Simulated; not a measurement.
# Bi2Pd (100): surface energy and levels, part 3 of 3

The task, for Bi2Pd: find the bulk's equilibrium cell, then compute energy, relaxation and work function or band edges of the (100) face.

DFT PBE, scalar-relativistic, plane waves, PAW.

## Step 8: Relaxing the (100) slab

Contents of input.yaml:

```yaml
crystal:
  lattice:
    - [4.3416215454, 0.0, 0.0]
    - [0.0, 5.7599347423, 0.0]
    - [0.0, 0.0, 23.1422767609]
  atoms:
    - { symbol: Bi, position: [0.0, 0.9878157359, 0.3240822015] }
    - { symbol: Bi, position: [0.0, 0.5009122692, 0.4041456242] }
    - { symbol: Bi, position: [0.5, 0.9788618853, 0.4506493671] }
    - { symbol: Pd, position: [0.5, 0.4621743472, 0.4856044673] }
    - { symbol: Pd, position: [0.0, 0.7709176604, 0.5143955327] }
    - { symbol: Bi, position: [0.0, 0.2542301223, 0.5493506329] }
    - { symbol: Bi, position: [0.5, 0.7321797385, 0.5958543758] }
    - { symbol: Bi, position: [0.5, 0.2452762717, 0.6759177985] }
basis:
  ecutwfc: 420
kpoints:
  mp_grid: { grid: [8, 6, 1] }
hamiltonian:
  xc: pbe
scf:
  occupations: { method: gaussian, width: 0.1 }
output:
  forces: true
  eigenvalues: true
  write_density: true
  write_potential: true
  elf: true
  volumetric_format: npy
relax:
  adjacent_minimum: "off"
  f_tol: 0.02
  max_steps: 60
efield:
  axis: 3
  dipole_correction: true
  ramp_width: 0.04
```

Command:

```sh
dft run input.yaml --threads 4 --pin off --max-ram 10240MiB --backend cpu --events-out ev --progress --plain --runs-dir out
```

What it wrote:

```text
Warning: RAYON_NUM_THREADS=4 ignored (pool sized by the plan → 4); use --threads N
Engine: dft, aarch64-unknown-linux-gnu
Pseudopotentials: kind: paw
Pseudopotential: Bi, paw, valence charge 15, recommended cutoff 420 eV (normal), Bi.paw
Pseudopotential: Pd, paw, valence charge 18, recommended cutoff 420 eV (normal), Pd.paw
Functional definition: PBE
  parameter kappa = 0.804
  parameter beta = 0.06672455060314922
  exchange = pbe_x(kappa = kappa, mu = beta*pi^2/3)
  correlation = pbe_c(beta = beta)
Crystal: 8 atoms, lattice volume = 578.729 Å³
Basis set: ecut = 420 eV, 11329 PW (Γ), exchange–correlation on 60×80×320 points (8 copies of the dense FFT grid, shifted against one another)
Bands: 76, of which v1, the nominal top of the filled ones, is band 63 counted from 1 (62 counted from 0)
Symmetry: 2 space group operations
k-points: 20 of 48 (time reversal used)
Non-local potential: Bi, projectors of the file, l = 0: 2, l = 1: 2, l = 2: 2, l = 3: 2
Non-local potential: Pd, projectors of the file, l = 0: 2, l = 1: 2, l = 2: 2, l = 3: 1
PAW form: soft (Blöchl's): semilocal exchange-correlation on the pseudo side does not see the compensation charge
PAW one-centre angular grid: Bi, 590 points (default); XC on 64 Gauss nodes
PAW one-centre angular grid: Pd, 590 points (default); XC on 64 Gauss nodes
Initial density: superposition of atomic densities (neutral atoms: chi_scale 0, normalization atom), corrected by the library's trained network
Initial wavefunctions: pseudopotential atomic-orbital guess
Functional: x = pbe(κ = 0.804, μ = 0.2195149727645171), c = pbe(β = 0.06672455060314922)
SCF iter   1: F=—  HF=-88324.679162 eV  |F-HF|=—  |Δ(HF+E_count)|=         —  Δρ=1.57e-3  dr2=1.86e-2  ethr=1.77e-3  p=0.000 e·Å  D=7.87e-13 V/Å  ΔV_dip=-0.00 eV  dr2_dipole=3.05e-7  V_vac-E_F(+/−)=4.22/4.22 eV  ⟨swp⟩=10.9  Hψ=7375  notcnv=0  defer=8
efield: sawtooth ramp at fractional position 0.9800 (placed from the atoms, in the widest stretch of the axis that holds none; the zero of the levels goes with the place), width 0.0400; the density the first Hamiltonian is built on has a dipole p = 0.000 e·Å; the dipole correction subtracts the counter field D = 7.87e-13 V/Å, which shifts the + side's vacuum level by -0.00 eV against the − side's; the planar-averaged density in the ramp window peaks in size at 3.2e-6 e/Å³
preconditioner: auto → LDOS  [metal: Δε(μ)=0.084 eV  Ē_g=17.055 eV  σ=0.100 eV  W_gap=0.42  n_scr=98 (ndim 8)  ℏωp=16.2 eV  f_vac=0.545  D(μ)=3.72/eV (n_scr^D=6)  β→1.0]
SCF iter   2: F=—  HF=-88324.683544 eV  |F-HF|=—  |Δ(HF+E_count)|=   4.38e-3  Δρ=1.33e-3  dr2=2.09e-2  ethr=1.47e-5  p=0.000 e·Å  D=2.90e-6 V/Å  ΔV_dip=-0.00 eV  dr2_dipole=8.95e-8  V_vac-E_F(+/−)=4.24/4.24 eV  ⟨swp⟩=2.5  Hψ=3005  notcnv=0  defer=53
SCF iter   3: F=—  HF=-88324.681849 eV  |F-HF|=—  |Δ(HF+E_count)|=   1.70e-3  Δρ=5.16e-4  dr2=1.64e-3  ethr=1.47e-5  p=-0.000 e·Å  D=-3.05e-6 V/Å  ΔV_dip=0.00 eV  dr2_dipole=4.68e-8  V_vac-E_F(+/−)=4.23/4.23 eV  ⟨swp⟩=2.0  Hψ=1789  notcnv=0  defer=53
SCF iter   4: F=—  HF=-88324.681444 eV  |F-HF|=—  |Δ(HF+E_count)|=   4.05e-4  Δρ=1.39e-4  dr2=1.72e-4  ethr=1.30e-6  p=-0.000 e·Å  D=-2.11e-6 V/Å  ΔV_dip=0.00 eV  dr2_dipole=2.19e-9  V_vac-E_F(+/−)=4.22/4.22 eV  ⟨swp⟩=2.0  Hψ=1804  notcnv=0  defer=53
iter 5 did not close the SCF: its close was put off for the readings that it lacked (scf_convergence_deferred on its scf_iter line)
SCF iter   5: F=-88324.681420 eV  HF=-88324.681421 eV  |F-HF|=7.30e-7  |Δ(HF+E_count)|=   2.27e-5  Δρ=2.67e-5  dr2=5.69e-6  ethr=1.36e-7  p=0.000 e·Å  D=3.74e-7 V/Å  ΔV_dip=-0.00 eV  dr2_dipole=2.18e-10  V_vac-E_F(+/−)=4.22/4.22 eV  ⟨swp⟩=2.5  Hψ=2442  notcnv=0  defer=53
iter 6 did not close the SCF: its close was put off until two iterations running show no level that it waits for move by more than its bar (scf_convergence_deferred on its scf_iter line)
SCF iter   6: F=-88324.681421 eV  HF=-88324.681422 eV  |F-HF|=8.37e-7  |Δ(HF+E_count)|=   1.09e-6  Δρ=9.75e-6  dr2=1.66e-6  ethr=4.51e-9  p=-0.000 e·Å  D=-2.50e-8 V/Å  ΔV_dip=0.00 eV  dr2_dipole=8.58e-12  V_vac-E_F(+/−)=4.22/4.22 eV  ⟨swp⟩=20.4  Hψ=15450  notcnv=0
iter 7 did not close the SCF: its close was put off until two iterations running show no level that it waits for move by more than its bar (scf_convergence_deferred on its scf_iter line)
SCF iter   7: F=-88324.681422 eV  HF=-88324.681422 eV  |F-HF|=3.17e-8  |Δ(HF+E_count)|=   1.66e-7  Δρ=4.13e-6  dr2=1.69e-7  ethr=1.32e-9  p=-0.000 e·Å  D=-2.22e-8 V/Å  ΔV_dip=0.00 eV  dr2_dipole=2.69e-16  V_vac-E_F(+/−)=4.22/4.22 eV  ⟨swp⟩=11.5  Hψ=12950  notcnv=0
SCF iter   8: F=-88324.681422 eV  HF=-88324.681422 eV  |F-HF|=8.13e-9  |Δ(HF+E_count)|=   3.41e-8  Δρ=9.19e-7  dr2=7.32e-9  ethr=1.34e-10  p=-0.000 e·Å  D=-1.38e-8 V/Å  ΔV_dip=0.00 eV  dr2_dipole=1.61e-13  V_vac-E_F(+/−)=4.22/4.22 eV  ⟨swp⟩=10.7  Hψ=11822  notcnv=0
SCF 1 converged in 8 iterations: F = -88324.681422 eV  dr2 = 7.32e-9
relax step   1: F+E_penalty+E_count = -88324.68142243 eV  Δ(F+E_penalty+E_count) = +0.000e0 eV  max|allowed force component| = 8.816e-1 eV/Å  Δτ_max = 0.0000 Å  (8 SCF iters, dr2 threshold 1.00e-5 eV, accepted)
[... from here on, the SCF cycles and remarks between the steps are left out ...]
relax step   2: F+E_penalty+E_count = -88325.07853403 eV  Δ(F+E_penalty+E_count) = -3.971e-1 eV  max|allowed force component| = 5.248e-1 eV/Å  Δτ_max = 0.1946 Å  (6 SCF iters, dr2 threshold 4.86e-5 eV, accepted)
relax step   3: F+E_penalty+E_count = -88325.37110370 eV  Δ(F+E_penalty+E_count) = -2.926e-1 eV  max|allowed force component| = 1.897e-1 eV/Å  Δτ_max = 0.1981 Å  (6 SCF iters, dr2 threshold 1.72e-5 eV, accepted)
relax step   4: F+E_penalty+E_count = -88325.37102674 eV  Δ(F+E_penalty+E_count) = +7.696e-5 eV  max|allowed force component| = 2.361e-1 eV/Å  Δτ_max = 0.1134 Å  (8 SCF iters, dr2 threshold 4.71e-6 eV, rejected (line search))
relax step   5: F+E_penalty+E_count = -88325.37110485 eV  Δ(F+E_penalty+E_count) = -1.146e-6 eV  max|allowed force component| = 1.897e-1 eV/Å  Δτ_max = 0.0000 Å  (8 SCF iters, accepted)
relax step   6: F+E_penalty+E_count = -88325.37112153 eV  Δ(F+E_penalty+E_count) = -1.668e-5 eV  max|allowed force component| = 2.359e-1 eV/Å  Δτ_max = 0.1133 Å  (8 SCF iters, dr2 threshold 4.70e-6 eV, accepted)
relax step   7: F+E_penalty+E_count = -88325.39963545 eV  Δ(F+E_penalty+E_count) = -2.851e-2 eV  max|allowed force component| = 8.576e-2 eV/Å  Δτ_max = 0.0854 Å  (5 SCF iters, dr2 threshold 5.56e-5 eV, accepted)
relax step   8: F+E_penalty+E_count = -88325.40251933 eV  Δ(F+E_penalty+E_count) = -2.884e-3 eV  max|allowed force component| = 1.598e-2 eV/Å  Δτ_max = 0.0307 Å  (5 SCF iters, dr2 threshold 9.72e-7 eV, accepted)
relax step   9: F+E_penalty+E_count = -88325.40251942 eV  Δ(F+E_penalty+E_count) = -8.628e-8 eV  max|allowed force component| = 1.598e-2 eV/Å  Δτ_max = 0.0000 Å  (3 SCF iters, accepted)
WARN: The output density's exchange-correlation potential varies sharply where the density is thin. Do not read a vacuum level from v_tot or v_xc, or from such a field of the output density. On a cell that repeats whose density bears no net charge and no dipole along the vacuum's axis use v_es (v_loc + v_h of the components); under efield.dipole_correction with no amplitude use v_es + v_field, which holds any external_charges[].barrier, or the levels of the report's work_function block, which leave it out; under a non-zero efield.amplitude the vacuum is tilted and has no level; on a cell that repeats and bears such a dipole with no correction it is tilted too, and efield.dipole_correction with no amplitude gives each side of its ramp a level where efield: is served; in a cell that repeats whose density bears a net charge (total_charge, or a fill off its count) it is curved and has none; of a slab under crystal.periodic whose density bears no net charge use v_es, which has a level on each side, short of where the two are joined; of another it falls or rises all the way out and has none; of a slab beside external_charges read slab_vacuum_level instead, which it has where they leave it neutral. The grid or the basis barely resolves most such structure, and the values can differ between equally converged runs; as a rule a tighter scf.convergence.dr2_threshold does not remove it. Where the density itself ripples (under the LDA too) a higher basis.ecutwfc lessens it. The files hold the spikes' plane waves up to the density's cutoff. Files: v_tot_of_output_density and the like, and their columns of v_z.tsv (output.write_potential); v_xc_of_output_density and the like, and their columns of v_comp_z.tsv (output.write_potential_components). Measured: with its Gaussian average of σ = 0.25 Å subtracted twice, the exchange-correlation potential is over 0.1 eV at 17 of the grid points where the equally averaged density (valence and model cores) is under 1e-3 e/Å³, and 0.141 eV at the most among them, at an averaged density of 1.0e-8 e/Å³. See output.write_potential in the manual, Limitations
SCF converged after 3 iterations
Free energy (F): -88325.402519 eV
Harris-Foulkes:  -88325.402519 eV  (|F-HF|=7.55e-9)
Internal energy: -88325.382573 eV  (E = F + TS)
E sigma→0 (E₀):  -88325.392546 eV
Entropy (-TS):   -0.019947 eV (-2.493 meV/atom)
Fermi energy:    2.396405 eV
Dipole field:    D = -0.000000 V/Å  (p = -0.000000 e·Å, saw-weighted, corrected)
Work function:   Φ+ = 3.8559 eV   Φ− = 3.8559 eV
Levels:          The Fermi level and band energies are counted from a zero that moves with the ramp; work functions are not
--- Per-component energies (eV) ---
  E_band       = -2241.090606
  E_kinetic    = 2842.735744
  E_local      = -112326.446356  (includes V_loc(G=0)·N_el)
  E_nonlocal   = 3794.490203
  E_hartree    = 53557.119498
  E_xc         = -1243.397067
  E_vxc        = -1286.441739  (∫ρ·V_xc dr)
  E_paw        = -71482.299002  (= ΣΔE_a)
  E_vpaw       = -2379.674632  (= ΣTr[D̂ρ^β])
  E_aug_tail   = -0.002212  (compensation charges beyond the density's cutoff)
  E_efield     = 0.000000  (sawtooth field / dipole correction)
  E_vefield    = -0.000000  (∫n·V_field dr)
  E_ewald      = 36532.416619
  E_smearing   = -0.019947  (= −TS)
  E_closure    = 0.000000  (closes the sum)
  Σ components = -88325.402519   (vs F -88325.402519, Δ=0.00e0)
--- Forces (eV/Å), atoms counted from 1 ---
  atom   1  Bi    -0.00000000    -0.00050800    -0.01249415
  atom   2  Bi     0.00000000    -0.01594168    -0.00220266
  atom   3  Bi    -0.00000000     0.00942639     0.00102912
  atom   4  Pd    -0.00000000    -0.01005754    -0.00885224
  atom   5  Pd     0.00000000     0.01000770     0.00885336
  atom   6  Bi     0.00000000    -0.00940250    -0.00102062
  atom   7  Bi    -0.00000000     0.01597746     0.00218366
  atom   8  Bi     0.00000000     0.00050706     0.01249608
  max |Σ_I F_I| component: 8.91e-6 eV/Å
--- Band table (eV; the first three rows and the last of 20) ---
  k-point 0: bands = ["-82.0302", "-82.0180", "-47.8534", "-47.8072", "-47.7671", "-47.7541", "-47.7474", "-47.7359", "-20.6623", "-20.6343", "-20.6040", "-20.5905", "-20.5835", "-20.5809", "-20.5802", "-20.5777", "-20.5593", "-20.5547", "-20.5198", "-20.5191", "-20.4869", "-20.4849", "-20.4550", "-20.4533", "-20.4482", "-20.4469", "-20.4346", "-20.4321", "-20.3391", "-20.3389", "-20.3356", "-20.3355", "-20.3244", "-20.3239", "-20.3180", "-20.3170", "-20.2999", "-20.2910", "-10.5078", "-10.0374", "-7.8605", "-7.7740", "-7.5096", "-7.0004", "-2.2001", "-2.1256", "-1.7239", "-1.6099", "-1.5450", "-1.3461", "-0.5081", "-0.4030", "-0.3568", "0.0794", "0.1534", "0.1965", "0.2062", "0.4218", "1.3081", "1.5060", "1.5336", "1.6539", "2.2244", "2.6113", "3.6058", "3.6848", "4.2007", "4.4825", "4.7332", "5.1731", "5.5623", "5.6520", "5.7891", "5.8291", "5.9255", "6.7634"]
[... 3 lines left out ...]
--- Relaxed structure (9 steps of the walk, 8 accepted, 0 SCFs on fresh bases) ---
  F+E_penalty+E_count = -88325.40251942 eV   max|allowed force component| = 1.598e-2 eV/Å
  atoms:
    - { symbol: Bi, position: [1.169141291398374e-17, 0.9926282031519159, 0.3426405806469113] }
    - { symbol: Bi, position: [-1.900578108263571e-18, 0.49195897462628, 0.4031624309369307] }
    - { symbol: Bi, position: [0.5, 0.9945576917161297, 0.4422235397337599] }
    - { symbol: Pd, position: [0.5, 0.485019257609921, 0.47801165970165005] }
    - { symbol: Pd, position: [1.1289937948149102e-18, 0.7480765314313266, 0.5219882893029655] }
    - { symbol: Bi, position: [2.6744095606685194e-18, 0.23853425504466297, 0.5577764344396744] }
    - { symbol: Bi, position: [0.5, 0.7411309513722589, 0.5968376661692723] }
    - { symbol: Bi, position: [0.5, 0.24046216554750535, 0.6573593990688366] }
```

It took 4.2 min on 4 threads of Arm Neoverse V2, shared host; peak memory 1.6 GiB.

The steps of the relaxation:

| step | E - E(step 1) (eV/cell) | largest force component (eV/Å) |
| --- | --- | --- |
| 1 | 0.0000 | 0.8816 |
| 2 | -0.3971 | 0.5248 |
| 3 | -0.6897 | 0.1897 |
| 4 | -0.6896 | 0.2361 |
| 5 | -0.6897 | 0.1897 |
| 6 | -0.6897 | 0.2359 |
| 7 | -0.7182 | 0.0858 |
| 8 | -0.7211 | 0.0160 |
| 9 | -0.7211 | 0.0160 |

Step 1 is the start. Step 4 was tried and not accepted.

From the log: work function 3.86 eV.

Plane-averaged electrostatic potential energy of an electron across the slab, counted from the Fermi level:

(z (Å), V (eV)): (2.02, 3.86), (2.31, 3.86), (2.89, 3.86), (3.18, 3.86), (3.47, 3.86), (4.05, 3.85), (4.34, 3.85), (4.63, 3.85), (5.21, 3.83), (5.50, 3.80), (5.79, 3.74), (6.36, 3.37), (6.65, 2.86), (7.23, -0.41), (7.52, -3.69), (7.81, -5.96), (8.39, -5.24), (8.68, -4.74), (8.97, -6.48), (9.55, -9.71), (9.84, -10.31), (10.12, -9.80), (10.70, -8.41), (10.99, -6.65), (11.28, -5.48), (11.86, -5.48), (12.15, -6.65), (12.44, -8.41), (13.02, -9.80), (13.31, -10.31), (13.60, -9.71), (14.17, -6.48), (14.46, -4.74), (14.75, -5.24), (15.33, -5.96), (15.62, -3.69), (15.91, -0.41), (16.49, 2.86), (16.78, 3.37), (17.36, 3.74), (17.65, 3.80), (17.94, 3.83), (18.51, 3.85), (18.80, 3.85), (19.09, 3.85), (19.67, 3.86), (19.96, 3.86), (20.25, 3.86), (20.83, 3.86), (21.12, 3.86)

Density in a lattice plane of the grid's cell (edges 5.76 and 23.14 Å, at 0.000 of the third edge), which holds Bi and Pd.

Ten even steps from '0' (0.00 e/Å³) to '9' (7.69 e/Å³):
```
000000
000000
000000
000000
000000
000000
000000
000000
065022
000044
000000
001900
900001
100000
000000
000000
000000
000000
000000
000000
```
Columns run along the first of these edges and rows up along the second, over one cell in 6 and 20 even steps from the bottom left corner. Atoms in the plane (fractional): Bi at (0.99, 0.34), Bi at (0.49, 0.40), Pd at (0.75, 0.52), Bi at (0.24, 0.56).

ELF in the same plane.

Ten even steps from ' ' (0.00) to '@' (0.57):
```
            
            
            
            
            
            
  ::::      
--##**::::--
**::====%%##
--**==--@@@@
....++**==::
**++##--##++
--####%%####
%%@@::..--@@
%%++      ++
            
            
            
            
            
```
Columns run along the first of these edges and rows up along the second, over one cell in 6 and 20 even steps from the bottom left corner. Atoms in the plane (fractional): Bi at (0.99, 0.34), Bi at (0.49, 0.40), Pd at (0.75, 0.52), Bi at (0.24, 0.56).

Both are smooth fields of the valence electrons: close to the nuclei they are not physical.

The highest ELF values outside the cores: 0.64 beside Bi, off the lines to its neighbours, 1.6 Å from Bi; 0.47 on the Bi–Bi line, 1.6 Å from Bi.

## Step 9: Changing settings: occupations.method tetrahedron_uncorrected, width left out

Contents of input.yaml:

```yaml
crystal:
  lattice:
    - [4.3416215454, 0.0, 0.0]
    - [0.0, 5.7599347423, 0.0]
    - [0.0, 0.0, 23.1422767609]
  atoms:
    - { symbol: Bi, position: [0.0, 0.9926282032, 0.3426405806] }
    - { symbol: Bi, position: [0.0, 0.4919589746, 0.4031624309] }
    - { symbol: Bi, position: [0.5, 0.9945576917, 0.4422235397] }
    - { symbol: Pd, position: [0.5, 0.4850192576, 0.4780116597] }
    - { symbol: Pd, position: [0.0, 0.7480765314, 0.5219882893] }
    - { symbol: Bi, position: [0.0, 0.238534255, 0.5577764344] }
    - { symbol: Bi, position: [0.5, 0.7411309514, 0.5968376662] }
    - { symbol: Bi, position: [0.5, 0.2404621655, 0.6573593991] }
basis:
  ecutwfc: 420
kpoints:
  mp_grid: { grid: [8, 6, 1] }
hamiltonian:
  xc: pbe
scf:
  occupations: { method: tetrahedron_uncorrected }
output:
  forces: true
  eigenvalues: true
efield:
  axis: 3
  dipole_correction: true
  ramp_width: 0.04
```

Command:

```sh
dft run input.yaml --threads 4 --pin off --max-ram 10240MiB --backend cpu --events-out ev --progress --plain --runs-dir out
```

What it wrote, shortened:

```text
Warning: RAYON_NUM_THREADS=4 ignored (pool sized by the plan → 4); use --threads N
band count auto-derived: 77 (N_el = 126.0; filled up to band 63; 76 by the electrons, moments and atoms)
[...]
[... 4 set-up lines as earlier in the session ...]
[...]
  atom   1  Bi    -0.00000000    -0.03373632    -0.00124501
  atom   2  Bi     0.00000000    -0.00837379    -0.02051069
  atom   3  Bi    -0.00000000     0.03075003     0.02175137
  atom   4  Pd    -0.00000000    -0.02329354     0.03885496
  atom   5  Pd     0.00000000     0.02324215    -0.03883306
  atom   6  Bi     0.00000000    -0.03073818    -0.02172270
  atom   7  Bi     0.00000000     0.00842932     0.02049010
  atom   8  Bi     0.00000000     0.03372688     0.00124135
[...]
--- Band table (eV; the first three rows and the last of 20) ---
[...]
```

Wall time 21 s (4 threads of Arm Neoverse V2, shared host); peak memory 1.5 GiB.

| run | ending | energy change | gap (eV) | force (eV/Å) | cycles | time |
| --- | --- | --- | --- | --- | --- | --- |
| step 8 | converged | 0 | 0.00 | 0.02 | - | 4.2 min |
| variant | converged | +13.7 meV/atom (σ→0) | 0.00 | 0.05 | 11 | 21 s |

Changing the smearing moves the energy by +13.7 meV/atom (σ→0 values), and the largest force goes from 0.02 to 0.05 eV/Å.

## Step 10: Surface energy and levels of (100)

|  | as cut | relaxed |
| --- | --- | --- |
| work function | 4.22 eV | 3.86 eV |
| dipole along +c (e·Å/cell) | 0.000 | 0.000 |

Spacings of the planes, from the bottom up:

| plane | atoms | spacing to the next, as cut (Å) | relaxed (Å) | change (%) | rumpling (Å) |
| --- | --- | --- | --- | --- | --- |
| 1 | Bi | 1.853 | 1.401 | -24.4 | 0.000 |
| 2 | Bi | 1.076 | 0.904 | -16.0 | 0.000 |
| 3 | Bi | 0.809 | 0.828 | +2.4 | 0.000 |
| 4 | Pd | 0.666 | 1.018 | +52.7 | 0.000 |
| 5 | Pd | 0.809 | 0.828 | +2.4 | 0.000 |
| 6 | Bi | 1.076 | 0.904 | -16.0 | 0.000 |
| 7 | Bi | 1.853 | 1.401 | -24.4 | 0.000 |
| 8 | Bi |  |  |  | 0.000 |

## Step 11: Results

What follows sums up all 3 parts. Changes of volume or cell count from the first structure of part 1.

```
                                                                     quantity                                                                        value
                                            bulk: relaxed cell (conventional)  a = 12.919 Å, b = 4.342 Å, c = 5.760 Å, α = 90.00°, β = 103.18°, γ = 90.00°
                                                   bulk: space group (0.01 Å)                                                                C2/m (No. 12)
                                                                 bulk: volume                                                                26.21 Å³/atom
bulk: formation energy (elements from runs with the same settings, not shown)                                                                -0.24 eV/atom
                                               slab (100), cut with Bi on top                                                           not stoichiometric
                                     work function, (100), cut with Bi on top                                                                      3.86 eV
```

**Reading.** The bulk cell grew by 5.1 % in volume on relaxing. PBE usually gives cells somewhat too large. On (100) the top spacing contracts by 24.4 %, and relaxation gains 0.231 J/m² a face. Another spacing, gap 4 from the bottom, changes more, by +52.7 %. This cut is not stoichiometric (Bi3Pd); a surface energy would need chemical potentials. Inner planes relax by over 3 % too, so the slab is too thin to hold a bulk-like region. Spin-orbit coupling is left out for Bi.
